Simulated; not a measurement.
**BiPt3: candidate structures**

2 trial structures of BiPt3 are relaxed, then compared.

Method: DFT PBE, scalar-relativistic, plane waves, PAW.

## (1) The starting structure

It takes space group I4/mmm (No. 139, tetragonal). The conventional cell has a = 4.093 Å, b = 4.093 Å, c = 8.732 Å, α = 90.00°, β = 90.00°, γ = 90.00°. Around Bi (site symmetry 4/mmm) lie 12 Pt at 2.89 to 2.99 Å. Pt (site symmetry -4m2) is surrounded by 8 Pt at 2.89 to 2.99 Å and 4 Bi at 2.99 Å. Pt (site symmetry 4/mmm) has 4 Bi at 2.89 Å and 8 Pt at 2.99 Å as nearest neighbours.

Structure file:

```xyz
4
Lattice="-2.0463 2.0463 4.3658 2.0463 -2.0463 4.3658 2.0463 2.0463 -4.3658" Properties=species:S:1:pos:R:3 pbc="T T T"
Bi    0.0000    0.0000    0.0000
Pt    0.0000    2.0463    2.1829
Pt    2.0463    0.0000    2.1829
Pt    0.0000    0.0000    4.3658
```

This is candidate A: structure listed in a database for this formula (I4/mmm, No. 139).

## (2) Probe: one point at the start (candidate A)

The input, input.yaml:

```yaml
crystal:
  lattice:
    - [-2.046279, 2.046279, 4.365829]
    - [2.046279, -2.046279, 4.365829]
    - [2.046279, 2.046279, -4.365829]
  atoms:
    - { symbol: Bi, position: [0.0, 0.0, 0.0] }
    - { symbol: Pt, position: [0.75, 0.25, 0.5] }
    - { symbol: Pt, position: [0.25, 0.75, 0.5] }
    - { symbol: Pt, position: [0.5, 0.5, 0.0] }
basis:
  ecutwfc: 420
kpoints:
  mp_grid: { grid: [6, 6, 6] }
hamiltonian:
  xc: pbe
scf:
  occupations: { method: gaussian, width: 0.1 }
  lower_state_search: "off"
output:
  forces: true
  stress: true
  eigenvalues: true
```

Started as:

```sh
$ dft run input.yaml --threads 1 --pin off --max-ram 2560MiB --backend cpu --events-out ev --progress --plain --runs-dir out
```

What it wrote, shortened:

```text
[...]
SCF converged after 7 iterations
Free energy (F): -49965.495712 eV
[...]
E sigma→0 (E₀):  -49965.487648 eV
Entropy (-TS):   -0.016129 eV (-4.032 meV/atom)
Fermi energy:    19.180588 eV
[...]
--- Forces (eV/Å), atoms counted from 1 ---
  atom   1  Bi     0.00000000     0.00000000     0.00000000
  atom   2  Pt     0.00000000     0.00000000     0.00000000
  atom   3  Pt    -0.00000000     0.00000000     0.00000000
  atom   4  Pt     0.00000000     0.00000000     0.00000000
[...]
--- Stress (GPa, compression-positive) ---
        0.308849       0.000000       0.000000
        0.000000       0.308849      -0.000000
        0.000000       0.000000      -0.342234
  P = ⅓ Tr σ = 0.0918 GPa (0.918 kbar)
--- Band table (eV; the first three rows and the last of 30) ---
[...]
```

Run time: 5 s. Hardware: 1 thread of Arm Neoverse V1, shared host; peak memory 0.38 GiB.

The probe gives pressure 0.1 GPa, largest force 0.00 eV/Å, gap on this mesh none (metal). The gap decides the next run's mesh: 16×16×16 points.

## (3) Relaxing cell and atoms (candidate A)

Edit input.yaml of step 2 so:

```diff
@@ -13,3 +13,3 @@
 kpoints:
-  mp_grid: { grid: [6, 6, 6] }
+  mp_grid: { grid: [16, 16, 16] }
 hamiltonian:
@@ -18,3 +18,2 @@
   occupations: { method: gaussian, width: 0.1 }
-  lower_state_search: "off"
 output:
@@ -23 +22,6 @@
   eigenvalues: true
+relax:
+  adjacent_minimum: "off"
+  f_tol: 0.01
+  max_steps: 80
+  cell: { stress_tol: 0.05 }
```

Started as:

```sh
$ dft run input.yaml --threads 1 --pin off --max-ram 2560MiB --backend cpu --events-out ev --progress --plain --runs-dir out
```

What it wrote:

```text
Warning: RAYON_NUM_THREADS=1 ignored (pool sized by the plan → 1); use --threads N
Engine: dft, aarch64-unknown-linux-gnu
Pseudopotentials: kind: paw
Pseudopotential: Bi, paw, valence charge 15, recommended cutoff 420 eV (normal), Bi.paw
Pseudopotential: Pt, paw, valence charge 18, recommended cutoff 420 eV (normal), Pt.paw
Functional definition: PBE
  parameter kappa = 0.804
  parameter beta = 0.06672455060314922
  exchange = pbe_x(kappa = kappa, mu = beta*pi^2/3)
  correlation = pbe_c(beta = beta)
Crystal: 4 atoms, lattice volume = 73.123 Å³
Basis set: ecut = 420 eV, 1403 PW (Γ), exchange–correlation on 72×72×72 points (8 copies of the dense FFT grid, shifted against one another)
Bands: 42, of which v1, the nominal top of the filled ones, is band 35 counted from 1 (34 counted from 0)
Symmetry: 16 space group operations
Space group: I4/mmm (ITA 139), of the structure as read, at distance tolerance 4.2e-5 Å
k-points: 349 of 4096
Non-local potential: Bi, projectors of the file, l = 0: 2, l = 1: 2, l = 2: 2, l = 3: 2
Non-local potential: Pt, projectors of the file, l = 0: 3, l = 1: 2, l = 2: 2, l = 3: 1
PAW form: soft (Blöchl's): semilocal exchange-correlation on the pseudo side does not see the compensation charge
PAW one-centre angular grid: Bi, 590 points (default); XC on 64 Gauss nodes
PAW one-centre angular grid: Pt, 590 points (default); XC on 64 Gauss nodes
Initial density: superposition of atomic densities (neutral atoms: chi_scale 0, normalization atom), corrected by the library's trained network
Initial wavefunctions: pseudopotential atomic-orbital guess
Functional: x = pbe(κ = 0.804, μ = 0.2195149727645171), c = pbe(β = 0.06672455060314922)
SCF iter   1: F=—  HF=-49965.513763 eV  |F-HF|=—  |Δ(HF+E_count)|=         —  Δρ=7.22e-3  dr2=4.47e-2  ethr=1.77e-3  ⟨swp⟩=6.0  Hψ=54617  notcnv=0  defer=85
preconditioner: auto → Kerker (q_TF=auto, 2.702 Å⁻¹)  [metal: Δε(μ)=0.003 eV  Ē_g=12.581 eV  σ=0.100 eV  W_gap=0.02  n_scr=30 (ndim 8)  ℏωp=29.1 eV  f_vac=0.000  D(μ)=2.16/eV (n_scr^D=14)]
SCF iter   2: F=—  HF=-49965.511068 eV  |F-HF|=—  |Δ(HF+E_count)|=   2.69e-3  Δρ=3.61e-3  dr2=1.26e-2  ethr=6.48e-5  ⟨swp⟩=1.0  Hψ=17471  notcnv=0  defer=106
SCF iter   3: F=—  HF=-49965.509713 eV  |F-HF|=—  |Δ(HF+E_count)|=   1.36e-3  Δρ=5.43e-4  dr2=3.34e-4  ethr=1.82e-5  ⟨swp⟩=1.8  Hψ=14879  notcnv=0  defer=106
SCF iter   4: F=—  HF=-49965.509670 eV  |F-HF|=—  |Δ(HF+E_count)|=   4.28e-5  Δρ=1.22e-4  dr2=2.13e-5  ethr=4.84e-7  ⟨swp⟩=2.1  Hψ=19835  notcnv=0  defer=106
SCF iter   5: F=—  HF=-49965.509667 eV  |F-HF|=—  |Δ(HF+E_count)|=   3.62e-6  Δρ=3.49e-5  dr2=1.62e-6  ethr=3.09e-8  ⟨swp⟩=2.4  Hψ=21196  notcnv=0  defer=106
SCF iter   6: F=—  HF=-49965.509666 eV  |F-HF|=—  |Δ(HF+E_count)|=   3.34e-7  Δρ=1.08e-5  dr2=1.23e-7  ethr=2.35e-9  ⟨swp⟩=2.2  Hψ=20476  notcnv=0  defer=106
SCF iter   7: F=-49965.509666 eV  HF=-49965.509666 eV  |F-HF|=2.80e-9  |Δ(HF+E_count)|=   1.92e-8  Δρ=2.98e-6  dr2=8.57e-9  ethr=1.45e-10  ⟨swp⟩=8.5  Hψ=59077  notcnv=0
SCF 1 converged in 7 iterations: F = -49965.509666 eV  dr2 = 8.57e-9
relax step   1: F+E_penalty+E_count = -49965.50966637 eV  Δ(F+E_penalty+E_count) = +0.000e0 eV  max|allowed force component| = 8.674e-18 eV/Å  Δτ_max = 0.0000 Å  P = -0.100 GPa  Ω = 73.123 Å³  (7 SCF iters, dr2 threshold 1.00e-7 eV, accepted)
Crystal: 4 atoms, lattice volume = 72.895 Å³
Initial density: handed on by an earlier stage of this run
Initial wavefunctions: those handed on with the density
iter 1 solved again at ethr=5.17e-7 eV; its pass at ethr=3.10e-3 eV (dr2=3.57e-4 eV) is discarded
SCF iter   1: F=—  HF=-49965.511259 eV  |F-HF|=—  |Δ(HF+E_count)|=         —  Δρ=9.90e-4  dr2=2.49e-4  ethr=5.17e-7  ⟨swp⟩=2.2  Hψ=74551  notcnv=0
preconditioner: auto → Kerker (q_TF=auto, 2.703 Å⁻¹)  [metal: Δε(μ)=0.004 eV  Ē_g=12.590 eV  σ=0.100 eV  W_gap=0.02  n_scr=30 (ndim 8)  ℏωp=29.2 eV  f_vac=0.000  D(μ)=2.23/eV (n_scr^D=14)]
SCF iter   2: F=—  HF=-49965.511236 eV  |F-HF|=—  |Δ(HF+E_count)|=   2.29e-5  Δρ=5.48e-4  dr2=8.63e-5  ethr=3.61e-7  ⟨swp⟩=1.0  Hψ=14658  notcnv=0
SCF iter   3: F=—  HF=-49965.511227 eV  |F-HF|=—  |Δ(HF+E_count)|=   8.90e-6  Δρ=5.44e-5  dr2=3.62e-6  ethr=1.25e-7  ⟨swp⟩=1.0  Hψ=14674  notcnv=0
iter 4 did not close the SCF: its close was put off for the readings that it lacked (scf_convergence_deferred on its scf_iter line)
SCF iter   4: F=-49965.511226 eV  HF=-49965.511226 eV  |F-HF|=2.02e-7  |Δ(HF+E_count)|=   4.63e-7  Δρ=1.47e-5  dr2=3.28e-7  ethr=5.25e-9  ⟨swp⟩=2.5  Hψ=20316  notcnv=0
iter 5 did not close the SCF: its close was put off for the readings that it lacked (scf_convergence_deferred on its scf_iter line)
SCF iter   5: F=-49965.511226 eV  HF=-49965.511226 eV  |F-HF|=6.10e-9  |Δ(HF+E_count)|=   7.72e-8  Δρ=3.68e-6  dr2=1.37e-8  ethr=4.76e-10  ⟨swp⟩=2.1  Hψ=18259  notcnv=0
SCF iter   6: F=-49965.511226 eV  HF=-49965.511226 eV  |F-HF|=2.18e-10  |Δ(HF+E_count)|=   2.19e-9  Δρ=9.61e-7  dr2=6.31e-10  ethr=1.99e-11  ⟨swp⟩=1.9  Hψ=41229  notcnv=0
SCF 2 converged in 6 iterations: F = -49965.511226 eV  dr2 = 6.31e-10
relax step   2: F+E_penalty+E_count = -49965.51122624 eV  Δ(F+E_penalty+E_count) = -1.560e-3 eV  max|allowed force component| = 1.388e-17 eV/Å  Δτ_max = 0.0000 Å  P = +0.352 GPa  Ω = 72.895 Å³  energy of the carried Pulay correction = +7.285e-5 eV  (6 SCF iters, dr2 threshold 4.00e-7 eV, accepted)
Crystal: 4 atoms, lattice volume = 73.357 Å³
Basis set: ecut = 420 eV, 1411 PW (Γ), exchange–correlation on 72×72×72 points (8 copies of the dense FFT grid, shifted against one another)
iter 1 solved again at ethr=3.47e-7 eV; its pass at ethr=3.10e-3 eV (dr2=2.39e-4 eV) is discarded
SCF iter   1: F=—  HF=-49965.510542 eV  |F-HF|=—  |Δ(HF+E_count)|=         —  Δρ=9.54e-4  dr2=2.77e-4  ethr=3.47e-7  ⟨swp⟩=2.0  Hψ=71127  notcnv=0
preconditioner: auto → Kerker (q_TF=auto, 2.701 Å⁻¹)  [metal: Δε(μ)=0.008 eV  Ē_g=12.540 eV  σ=0.100 eV  W_gap=0.04  n_scr=30 (ndim 8)  ℏωp=29.1 eV  f_vac=0.000  D(μ)=2.23/eV (n_scr^D=14)]
SCF iter   2: F=—  HF=-49965.510509 eV  |F-HF|=—  |Δ(HF+E_count)|=   3.28e-5  Δρ=5.09e-4  dr2=8.37e-5  ethr=3.47e-7  ⟨swp⟩=1.0  Hψ=14658  notcnv=0
SCF iter   3: F=—  HF=-49965.510498 eV  |F-HF|=—  |Δ(HF+E_count)|=   1.08e-5  Δρ=5.52e-5  dr2=2.58e-6  ethr=1.21e-7  ⟨swp⟩=1.8  Hψ=18526  notcnv=0
iter 4 did not close the SCF: its close was put off for the readings that it lacked (scf_convergence_deferred on its scf_iter line)
SCF iter   4: F=-49965.510498 eV  HF=-49965.510498 eV  |F-HF|=1.10e-7  |Δ(HF+E_count)|=   2.34e-7  Δρ=1.54e-5  dr2=2.45e-7  ethr=3.74e-9  ⟨swp⟩=1.7  Hψ=17066  notcnv=0
iter 5 did not close the SCF: its close was put off for the readings that it lacked (scf_convergence_deferred on its scf_iter line)
SCF iter   5: F=-49965.510498 eV  HF=-49965.510498 eV  |F-HF|=7.88e-9  |Δ(HF+E_count)|=   4.01e-8  Δρ=3.44e-6  dr2=1.46e-8  ethr=3.55e-10  ⟨swp⟩=2.3  Hψ=19110  notcnv=0
SCF iter   6: F=-49965.510498 eV  HF=-49965.510498 eV  |F-HF|=8.59e-10  |Δ(HF+E_count)|=   3.59e-9  Δρ=1.07e-6  dr2=1.34e-9  ethr=2.11e-11  ⟨swp⟩=1.6  Hψ=39297  notcnv=0
SCF 3 converged in 6 iterations: F = -49965.510498 eV  dr2 = 1.34e-9
relax step   3: F+E_penalty+E_count = -49965.51049796 eV  Δ(F+E_penalty+E_count) = +7.283e-4 eV  max|allowed force component| = 6.939e-18 eV/Å  Δτ_max = 0.0000 Å  P = -0.680 GPa  Ω = 73.357 Å³  energy of the carried Pulay correction = -1.155e-4 eV  (6 SCF iters, dr2 threshold 4.00e-7 eV, rejected (line search))
Crystal: 4 atoms, lattice volume = 73.052 Å³
iter 1 solved again at ethr=3.24e-7 eV; its pass at ethr=3.10e-3 eV (dr2=2.23e-4 eV) is discarded
SCF iter   1: F=—  HF=-49965.511460 eV  |F-HF|=—  |Δ(HF+E_count)|=         —  Δρ=5.43e-4  dr2=1.08e-4  ethr=3.24e-7  ⟨swp⟩=3.0  Hψ=69667  notcnv=0
preconditioner: auto → Kerker (q_TF=auto, 2.702 Å⁻¹)  [metal: Δε(μ)=0.001 eV  Ē_g=12.573 eV  σ=0.100 eV  W_gap=0.01  n_scr=30 (ndim 8)  ℏωp=29.1 eV  f_vac=0.000  D(μ)=2.23/eV (n_scr^D=14)]
SCF iter   2: F=—  HF=-49965.511447 eV  |F-HF|=—  |Δ(HF+E_count)|=   1.31e-5  Δρ=2.89e-4  dr2=3.22e-5  ethr=1.57e-7  ⟨swp⟩=1.0  Hψ=14658  notcnv=0
SCF iter   3: F=—  HF=-49965.511441 eV  |F-HF|=—  |Δ(HF+E_count)|=   6.06e-6  Δρ=3.33e-5  dr2=9.99e-7  ethr=4.66e-8  ⟨swp⟩=1.8  Hψ=17962  notcnv=0
SCF iter   4: F=—  HF=-49965.511446 eV  |F-HF|=—  |Δ(HF+E_count)|=   4.88e-6  Δρ=9.52e-6  dr2=9.28e-8  ethr=1.45e-9  ⟨swp⟩=1.7  Hψ=16771  notcnv=0
SCF iter   5: F=—  HF=-49965.511446 eV  |F-HF|=—  |Δ(HF+E_count)|=   1.64e-8  Δρ=2.03e-6  dr2=4.58e-9  ethr=1.35e-10  ⟨swp⟩=2.1  Hψ=19070  notcnv=0
SCF iter   6: F=—  HF=-49965.511446 eV  |F-HF|=—  |Δ(HF+E_count)|=  8.22e-10  Δρ=5.31e-7  dr2=2.90e-10  ethr=6.64e-12  ⟨swp⟩=2.1  Hψ=21916  notcnv=0
SCF iter   7: F=-49965.511446 eV  HF=-49965.511446 eV  |F-HF|=1.46e-11  |Δ(HF+E_count)|=  2.91e-11  Δρ=1.28e-7  dr2=1.99e-11  ethr=1.00e-12  ⟨swp⟩=5.0  Hψ=55389  notcnv=0
SCF 4 converged in 7 iterations: F = -49965.511446 eV  dr2 = 1.99e-11
relax step   4: F+E_penalty+E_count = -49965.51144603 eV  Δ(F+E_penalty+E_count) = -2.198e-4 eV  max|allowed force component| = 1.561e-17 eV/Å  Δτ_max = 0.0000 Å  P = -0.007 GPa  Ω = 73.052 Å³  energy of the carried Pulay correction = +7.359e-6 eV  (7 SCF iters, accepted)
Initial wavefunctions: pseudopotential atomic-orbital guess (no wavefunctions were taken with the density)
iter 1 solved again at ethr=1.54e-8 eV; its pass at ethr=3.10e-3 eV (dr2=1.06e-5 eV) is discarded
SCF iter   1: F=—  HF=-49965.511433 eV  |F-HF|=—  |Δ(HF+E_count)|=         —  Δρ=3.91e-5  dr2=6.92e-8  ethr=1.54e-8  ⟨swp⟩=4.5  Hψ=100285  notcnv=0
preconditioner: auto → Kerker (q_TF=auto, 2.702 Å⁻¹)  [metal: Δε(μ)=0.002 eV  Ē_g=12.571 eV  σ=0.100 eV  W_gap=0.01  n_scr=30 (ndim 8)  ℏωp=29.1 eV  f_vac=0.000  D(μ)=2.23/eV (n_scr^D=14)]
SCF iter   2: F=—  HF=-49965.511434 eV  |F-HF|=—  |Δ(HF+E_count)|=   3.96e-7  Δρ=1.98e-5  dr2=1.63e-8  ethr=1.00e-10  ⟨swp⟩=2.0  Hψ=23852  notcnv=0
SCF iter   3: F=—  HF=-49965.511434 eV  |F-HF|=—  |Δ(HF+E_count)|=   6.87e-7  Δρ=1.22e-6  dr2=2.37e-10  ethr=2.37e-11  ⟨swp⟩=2.0  Hψ=21156  notcnv=0
iter 4 did not close the SCF: its close was put off for the readings that it lacked (scf_convergence_deferred on its scf_iter line)
SCF iter   4: F=-49965.511434 eV  HF=-49965.511434 eV  |F-HF|=7.28e-12  |Δ(HF+E_count)|=   1.38e-9  Δρ=1.24e-7  dr2=4.96e-12  ethr=1.00e-12  ⟨swp⟩=1.9  Hψ=22492  notcnv=0
iter 5 did not close the SCF: its close was put off for the readings that it lacked (scf_convergence_deferred on its scf_iter line)
SCF iter   5: F=-49965.511434 eV  HF=-49965.511434 eV  |F-HF|=0.00e0  |Δ(HF+E_count)|=    0.00e0  Δρ=3.35e-8  dr2=2.69e-13  ethr=1.00e-12  ⟨swp⟩=1.0  Hψ=14658  notcnv=0
iter 6 did not close the SCF: its close was put off for the readings that it lacked (scf_convergence_deferred on its scf_iter line)
SCF iter   6: F=-49965.511434 eV  HF=-49965.511434 eV  |F-HF|=0.00e0  |Δ(HF+E_count)|=  7.28e-12  Δρ=5.27e-9  dr2=2.33e-14  ethr=1.00e-12  ⟨swp⟩=1.0  Hψ=14658  notcnv=0
iter 7 did not close the SCF: its close was put off for the readings that it lacked (scf_convergence_deferred on its scf_iter line)
SCF iter   7: F=-49965.511434 eV  HF=-49965.511434 eV  |F-HF|=7.28e-12  |Δ(HF+E_count)|=  7.28e-12  Δρ=1.73e-9  dr2=2.52e-15  ethr=1.00e-12  ⟨swp⟩=1.0  Hψ=14658  notcnv=0
SCF iter   8: F=-49965.511434 eV  HF=-49965.511434 eV  |F-HF|=7.28e-12  |Δ(HF+E_count)|=    0.00e0  Δρ=3.63e-10  dr2=1.14e-16  ethr=1.00e-12  ⟨swp⟩=1.1  Hψ=30775  notcnv=0
SCF 5 converged in 8 iterations: F = -49965.511434 eV  dr2 = 1.14e-16
relax step   5: F+E_penalty+E_count = -49965.51143428 eV  Δ(F+E_penalty+E_count) = +1.174e-5 eV  max|allowed force component| = 2.429e-17 eV/Å  Δτ_max = 0.0000 Å  P = -0.008 GPa  Ω = 73.052 Å³  stress off target by 1.13e-2 GPa  SCF on the basis re-selected at this cell (its energy is not comparable with the rows above)  (8 SCF iters)
basis re-selected at this cell: Δ(F+E_penalty+E_count) = +1.174e-5 eV, ΔP = -0.000 GPa vs the last step (what re-selecting the basis moved, of the pressure what is left beyond the Pulay correction that the steps carried, after the strain that the cell walked since its last selection, with what the two solves' SCF thresholds leave and, on support functions, any second-order correction that the steps lacked; it is no measure of the basis error at this ecutwfc). This SCF's stress stands 1.13e-2 GPa from its target on what of the cell is left free (relax.cell.stress_tol is 5.00e-2 GPa) and its largest allowed force component is 2.43e-17 eV/Å (relax.f_tol is 1.00e-2 eV/Å): within both
SCF converged after 8 iterations
Free energy (F): -49965.511434 eV
Harris-Foulkes:  -49965.511434 eV  (|F-HF|=7.28e-12)
Internal energy: -49965.500302 eV  (E = F + TS)
E sigma→0 (E₀):  -49965.505868 eV
Entropy (-TS):   -0.011133 eV (-2.783 meV/atom)
Fermi energy:    19.199941 eV
--- Per-component energies (eV) ---
  E_band       = -540.910779
  E_kinetic    = 2218.859453
  E_local      = -6204.073815  (includes V_loc(G=0)·N_el)
  E_nonlocal   = 1165.962080
  E_hartree    = 2243.244129
  E_xc         = -936.233312
  E_vxc        = -1052.233386  (∫ρ·V_xc dr)
  E_paw        = -39028.336702  (= ΣΔE_a)
  E_vpaw       = -1155.913497  (= ΣTr[D̂ρ^β])
  E_aug_tail   = 0.000127  (compensation charges beyond the density's cutoff)
  E_ewald      = -9424.922262
  E_smearing   = -0.011133  (= −TS)
  E_closure    = 0.000000  (closes the sum)
  Σ components = -49965.511434   (vs F -49965.511434, Δ=0.00e0)
--- Forces (eV/Å), atoms counted from 1 ---
  atom   1  Bi     0.00000000     0.00000000     0.00000000
  atom   2  Pt    -0.00000000     0.00000000    -0.00000000
  atom   3  Pt     0.00000000     0.00000000     0.00000000
  atom   4  Pt    -0.00000000     0.00000000     0.00000000
  max |Σ_I F_I| component: 4.16e-17 eV/Å
--- Stress (GPa, compression-positive) ---
       -0.011257      -0.000000      -0.000000
       -0.000000      -0.011257       0.000000
       -0.000000       0.000000      -0.000784
  P = ⅓ Tr σ = -0.0078 GPa (-0.078 kbar)
--- Band table (eV; the first three rows and the last of 349) ---
  k-point 0: bands = ["-78.5504", "-78.5393", "-78.3044", "-32.8703", "-32.8703", "-32.8032", "-32.7567", "-32.7413", "-32.7413", "-32.5985", "-32.5985", "-32.5034", "-3.6439", "-3.6437", "-3.6235", "-3.6136", "-3.6136", "6.4537", "13.6899", "14.1032", "14.6805", "14.7749", "14.7749", "15.9965", "16.1957", "16.1957", "17.0806", "17.1808", "17.3565", "17.8289", "18.2326", "18.2326", "18.6137", "18.7762", "19.6444", "21.6377", "21.6377", "23.5675", "24.8016", "24.8016", "24.8617", "26.5466"]
  k-point 1: bands = ["-78.5502", "-78.5395", "-78.3044", "-32.8713", "-32.8648", "-32.8019", "-32.7584", "-32.7466", "-32.7404", "-32.5990", "-32.5979", "-32.5037", "-3.6432", "-3.6417", "-3.6222", "-3.6142", "-3.6136", "6.5165", "13.7239", "14.1498", "14.4793", "14.8025", "14.8175", "16.0043", "16.1281", "16.1833", "17.1626", "17.1972", "17.3017", "17.3755", "18.1885", "18.5418", "18.6397", "18.8607", "19.5152", "21.5457", "22.0621", "23.5722", "23.7796", "24.3123", "26.2089", "26.5152"]
  k-point 2: bands = ["-78.5496", "-78.5401", "-78.3045", "-32.8741", "-32.8491", "-32.7982", "-32.7626", "-32.7619", "-32.7383", "-32.6002", "-32.5961", "-32.5047", "-3.6418", "-3.6361", "-3.6187", "-3.6159", "-3.6137", "6.6970", "13.6109", "14.2512", "14.2835", "14.8802", "14.9392", "15.9385", "16.0356", "16.1534", "16.7204", "17.1472", "17.4089", "17.4098", "18.0045", "18.3495", "18.4132", "19.2463", "19.7473", "21.2537", "22.9181", "23.1133", "23.3456", "23.6787", "26.6385", "26.9279"]
  k-point 348: bands = ["-78.5503", "-78.5393", "-78.3046", "-32.8761", "-32.8761", "-32.7842", "-32.7559", "-32.7363", "-32.7363", "-32.5975", "-32.5975", "-32.5241", "-3.6513", "-3.6428", "-3.6229", "-3.6177", "-3.6177", "7.2175", "11.7889", "14.0718", "14.7383", "14.8679", "14.8679", "14.8824", "16.1636", "16.8207", "17.0691", "17.0691", "17.7493", "18.3982", "18.3982", "18.5779", "18.7641", "18.7641", "18.9497", "19.6429", "20.7881", "24.6497", "25.1586", "26.7158", "26.7158", "28.1320"]
--- Relaxed structure (4 steps of the walk, 3 accepted, 1 SCFs on fresh bases) ---
  F+E_penalty+E_count = -49965.51143428 eV   max|allowed force component| = 2.429e-17 eV/Å   (the final SCF, on the basis selected at the relaxed cell)
  cell:  # Å, volume = 73.0518 Å³
    - [-2.0558007158160176, 2.0558007158160176, 4.321246423718945]
    - [2.0558007158160176, -2.0558007158160176, 4.321246423718945]
    - [2.0558007158160176, 2.0558007158160176, -4.321246423718945]
  atoms:
    - { symbol: Bi, position: [4.3929902862680784e-35, -2.463699623277405e-35, -6.893455002894253e-35] }
    - { symbol: Pt, position: [0.75, 0.25000000000000006, 0.5] }
    - { symbol: Pt, position: [0.25000000000000006, 0.75, 0.5] }
    - { symbol: Pt, position: [0.5000000000000001, 0.5000000000000001, -4.73084852451087e-35] }
```

Run time: 5.1 min. Hardware: 1 thread of Arm Neoverse V1, shared host; peak memory 0.94 GiB.

Relaxation path:

```csv
step,E - E(step 1) (eV/cell),largest force component (eV/Å),pressure (GPa),volume (Å³)
1,0.0000,0.0000,-0.10,73.12
2,-0.0016,0.0000,0.35,72.90
3,-0.0008,0.0000,-0.68,73.36
4,-0.0018,0.0000,-0.01,73.05
5,-0.0018,0.0000,-0.01,73.05
```

Step 1 is the start. Step 5 repeats the geometry before it on a plane-wave basis chosen anew for that cell, so its energy need not be comparable with the rows above. Step 3 was tried and not accepted.

Lengths and angles in the start's conventional setting:

|  | before | after | change |
| --- | --- | --- | --- |
| a (Å) | 4.093 | 4.112 | +0.5 % |
| b (Å) | 4.093 | 4.112 | +0.5 % |
| c (Å) | 8.732 | 8.642 | -1.0 % |
| volume (Å³/atom) | 18.28 | 18.26 | -0.1 % |
| shortest distance (Å) | 2.894 | 2.907 | +0.5 % |
| space group (0.01 Å) | I4/mmm | I4/mmm | same |

The run keeps the 16 symmetry operations of the start, so it could not have lowered the symmetry.

(Continued in part 2 of 3.)
